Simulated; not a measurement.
**CsIrO3 (Pm-3m): equation of state with a fit, by script**

Where is the equilibrium volume of CsIrO3 (Pm-3m), and how stiff is it? Aim: an equation of state with a fit, for CsIrO3 (Pm-3m), run from a script.

Computed with an electronic-structure code, driven from Python. Level of theory: DFT r2SCAN, plane waves, PAW.

### Step 1. The structure

It takes space group Pm-3m (No. 221, cubic). Conventional cell: a = 4.094 Å, b = 4.094 Å, c = 4.094 Å, α = 90.00°, β = 90.00°, γ = 90.00°. Around Cs (site symmetry m-3m) lie 12 O at 2.89 Å. Around Ir (site symmetry m-3m) lie 6 O at 2.05 Å. Around O (site symmetry 4/mmm) lie 2 Ir at 2.05 Å and 4 Cs at 2.89 Å.

The script holds or builds the structure itself.

### Step 2. The script

Contents of csiro3_eos.py:

```python
import dft as az
import numpy as np
from scipy.optimize import curve_fit

vectors0 = np.array([
    [4.09368, 0.0, 0.0],
    [0.0, 4.09368, 0.0],
    [0.0, 0.0, 4.09368],
])
sites = [
    ("Cs", [0.0, 0.0, 0.0]),
    ("Ir", [0.5, 0.5, 0.5]),
    ("O", [0.5, 0.5, 0.0]),
    ("O", [0.5, 0.0, 0.5]),
    ("O", [0.0, 0.5, 0.5]),
]


def make_crystal(cell):
    crystal = az.Crystal(lattice=az.Lattice.of(cell))
    for symbol, position in sites:
        crystal = crystal.atom(symbol, position)
    return crystal

def vinet(v, e0, v0, b0, b1):
    eta = (v / v0) ** (1 / 3)
    return e0 + 2 * b0 * v0 / (b1 - 1) ** 2 * (2 - (5 + 3 * b1 * (eta - 1) - 3 * eta) * np.exp(-1.5 * (b1 - 1) * (eta - 1)))

volumes, energies, pressures = [], [], []
for scale in np.linspace(0.9, 1.1, 9):
    cell = vectors0 * scale ** (1 / 3)
    base = (
        make_crystal(cell).calculation()
        .basis(750, xc_grid=3)
        .scf(algorithm="density_mixing")
        .functional("r2scan")
        .occupations("gaussian", width=0.15)
        .kpoints(6, 6, 6)
        .stress()
    )
    report = base.run(threads=1, backend="cpu").report
    volumes.append(abs(np.linalg.det(cell)) / len(sites))
    energies.append(report["free_energy_ev"] / len(sites))
    pressures.append(np.trace(report["stress_gpa"]) / 3)
    print(f"V = {volumes[-1]:8.4f} A^3/atom  F = {energies[-1]:.5f} eV/atom  P = {pressures[-1]:8.3f} GPa")

guess = (min(energies), volumes[int(np.argmin(energies))], 0.5, 4.5)
(e0, v0, b0, b1), _ = curve_fit(vinet, np.array(volumes), np.array(energies), p0=guess, maxfev=20000)
print(f"Vinet fit: V0 = {v0:.4f} A^3/atom, B0 = {160.21766 * b0:.1f} GPa, B1 = {b1:.2f}")
print("largest residual", round(1000 * float(np.abs(vinet(np.array(volumes), e0, v0, b0, b1) - energies).max()), 3), "meV/atom")
```

### Step 3. The calls as engine input

The package turns the script's settings into the engine's input (first run):

```yaml
crystal:
  lattice:
    - [3.952404583972374, 0.0, 0.0]
    - [0.0, 3.952404583972374, 0.0]
    - [0.0, 0.0, 3.952404583972374]
  atoms:
    - { symbol: Cs, position: [0.0, 0.0, 0.0] }
    - { symbol: Ir, position: [0.5, 0.5, 0.5] }
    - { symbol: O, position: [0.5, 0.5, 0.0] }
    - { symbol: O, position: [0.5, 0.0, 0.5] }
    - { symbol: O, position: [0.0, 0.5, 0.5] }
basis:
  ecutwfc: 750.0
  xc_grid: 3
kpoints:
  mp_grid:
    grid: [6, 6, 6]
hamiltonian:
  xc: r2scan
scf:
  algorithm: density_mixing
  occupations:
    method: gaussian
    width: 0.15
output:
  stress: true
```

### Step 4. Running it

Command:

```bash
> python csiro3_eos.py
```

The program printed:

```text
V =  12.3485 A^3/atom  F = -3867.26443 eV/atom  P =   13.077 GPa
V =  12.6915 A^3/atom  F = -3867.28575 eV/atom  P =    6.987 GPa
V =  13.0345 A^3/atom  F = -3867.29495 eV/atom  P =    1.741 GPa
V =  13.3775 A^3/atom  F = -3867.29375 eV/atom  P =   -2.747 GPa
V =  13.7206 A^3/atom  F = -3867.28367 eV/atom  P =   -6.560 GPa
V =  14.0636 A^3/atom  F = -3867.26609 eV/atom  P =   -9.772 GPa
V =  14.4066 A^3/atom  F = -3867.24221 eV/atom  P =  -12.455 GPa
V =  14.7496 A^3/atom  F = -3867.21308 eV/atom  P =  -14.684 GPa
V =  15.0926 A^3/atom  F = -3867.17960 eV/atom  P =  -16.537 GPa
Vinet fit: V0 = 13.1593 A^3/atom, B0 = 175.3 GPa, B1 = 5.32
largest residual 0.059 meV/atom
```

Run time: 85 s. Hardware: 1 thread, shared host.

### Step 5. Inputs of later runs

The engine's inputs for some of the other runs:

Run 2, against run 1:

```diff
@@ -3,3 +3,3 @@
-    - [3.952404583972374, 0.0, 0.0]
-    - [0.0, 3.952404583972374, 0.0]
-    - [0.0, 0.0, 3.952404583972374]
+    - [3.9886672020612646, 0.0, 0.0]
+    - [0.0, 3.9886672020612646, 0.0]
+    - [0.0, 0.0, 3.9886672020612646]
```

Run 5, against run 1:

```diff
@@ -3,3 +3,3 @@
-    - [3.952404583972374, 0.0, 0.0]
-    - [0.0, 3.952404583972374, 0.0]
-    - [0.0, 0.0, 3.952404583972374]
+    - [4.09368, 0.0, 0.0]
+    - [0.0, 4.09368, 0.0]
+    - [0.0, 0.0, 4.09368]
```

Run 6, against run 1:

```diff
@@ -3,3 +3,3 @@
-    - [3.952404583972374, 0.0, 0.0]
-    - [0.0, 3.952404583972374, 0.0]
-    - [0.0, 0.0, 3.952404583972374]
+    - [4.127513600423424, 0.0, 0.0]
+    - [0.0, 4.127513600423424, 0.0]
+    - [0.0, 0.0, 4.127513600423424]
```

Lines on the test bed's own set-up are left out of the output.

### Step 6. What each run gave

One row for each of the 9 runs:

```csv
run,volume (Å³/atom),energy from run 3 (meV/atom),pressure (GPa),SCF cycles,CPU time (s)
1,12.348,30.52,13.08,8,7.2
2,12.692,9.20,6.99,8,6.9
3,13.035,0.00,1.74,8,6.8
4,13.378,1.20,-2.75,7,10
5,13.721,11.28,-6.56,7,9.4
6,14.064,28.86,-9.77,7,9.7
7,14.407,52.74,-12.45,8,11
8,14.750,81.87,-14.68,8,10
9,15.093,115.35,-16.54,8,9.5
```

Energies are free energies F = E - TS of the smeared occupations. 

### Step 7. What came out

```
                      quantity            value
                 runs compared                9
               range of energy  115.35 meV/atom
lowest point, volume (Å³/atom)           13.035
      equilibrium volume (fit)    13.16 Å³/atom
            bulk modulus (fit)          175 GPa
```

A third-order Birch-Murnaghan fit through the 9 points (the script's own form differs a little) has its minimum at 13.16 Å³ an atom, 4.1 % below the typed cell, with a bulk modulus of 175 GPa. From that minimum the energy rises by 31.2 meV an atom on the compressed side and 116.0 meV on the expanded side. Reading the output:
- Spin is left out of this run.
- For a metal this k-point mesh is coarse: on a finer one energies can move by several to tens of meV an atom and pressures by half a GPa or more, differences at one mesh by less.
- The free energy holds a sizeable smearing term, which stands for no physical temperature.
- Pressure is positive in compression.
- Spin-orbit coupling, which matters for elements this heavy, is left out.
- At these settings the cell as given stands under about -7 GPa, so it isn't at this functional's equilibrium volume.
- This cell is a computed structure, which may not be the phase found in nature.
